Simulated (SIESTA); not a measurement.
The system is InCuO3.

```xyz
5
Lattice="1.7237 0.9952 5.7072 -1.7237 0.9952 5.7072 0.0000 -1.9903 5.7072" Properties=species:S:1:pos:R:3 pbc="T T T"
In    0.0000    0.0000    8.5236
Cu    0.0000    0.0000    0.0523
O     0.0000    0.0000    5.8783
O     0.0000    0.0000   15.2966
O     0.0000    0.0000    1.9161
```

The cell comes from a database or a generator and needn't be the stable form of this composition.

| Item | Value |
| --- | --- |
| Program | SIESTA 5.4.2 |
| Task | single point |
| Functional | PBEsol |
| Potentials or basis | PseudoDojo 0.4 standard (PBEsol files) |
| Basis | DZP (energy shift 0.003 Ry; two zetas on semicore shells) |
| Grid cutoff | 800 Ry |
| Energy shift | 0.003 Ry |
| k mesh | 9 × 9 × 9 |
| Occupations | fermi-dirac, width 0.05 eV |
| Spin | no spin polarisation |

On this cell: pressure -3.8 GPa; largest force 0.125 eV/Å; band gap on the k mesh none (metal or under the smearing width).

The same run follows on a disturbed copy (atoms moved at random, drawn with an rms of 0.05 Å):

```
CELL_PARAMETERS angstrom
1.72367 0.99516 5.70719
-1.72367 0.99516 5.70719
0.00000 -1.99032 5.70719
ATOMIC_POSITIONS crystal
In 0.50258 0.50051 0.50186
Cu 0.01515 0.99163 0.99956
O 0.34535 0.34426 0.34041
O 0.88655 0.92166 0.87619
O 0.12164 0.11528 0.09797
```

Question: What changes?

Answer: The energy (extrapolated to zero smearing) moves by +14.9 meV/atom; pressure -3.7 GPa; largest force 0.961 eV/Å; band gap on the k mesh none (metal or under the smearing width).

Forces on the atoms (eV/Å):
```
In  -0.349  0.534 -0.718
Cu  -0.349  0.239  0.825
O    0.042 -0.006 -0.131
O    0.612 -0.397 -0.325
O    0.044 -0.371  0.349
```

Stress tensor (GPa, compression positive):
```
-4.33 -0.64  0.87
-0.64 -3.76 -0.16
 0.87 -0.16 -3.08
```

Caveats: short orbitals over semicore shells can move pressures by several GPa; the basis of atomic orbitals isn't converged, which shifts pressures, moduli and gaps; the run has no spin polarisation; semilocal functionals often make such compounds metallic where correlation or magnetic order opens a gap, which also shifts bond lengths.

Of two timed runs behind this (PBEsol single point; inputs of 5 atoms), the shorter took 7.4 min of wall time and the longer 7.9 min, on one thread of Intel Xeon 6975P-C (Granite Rapids). Launch command of the longer: `siesta InCuO3.fdf > InCuO3.out 2>&1`. The hosts were shared, so the times are rough.
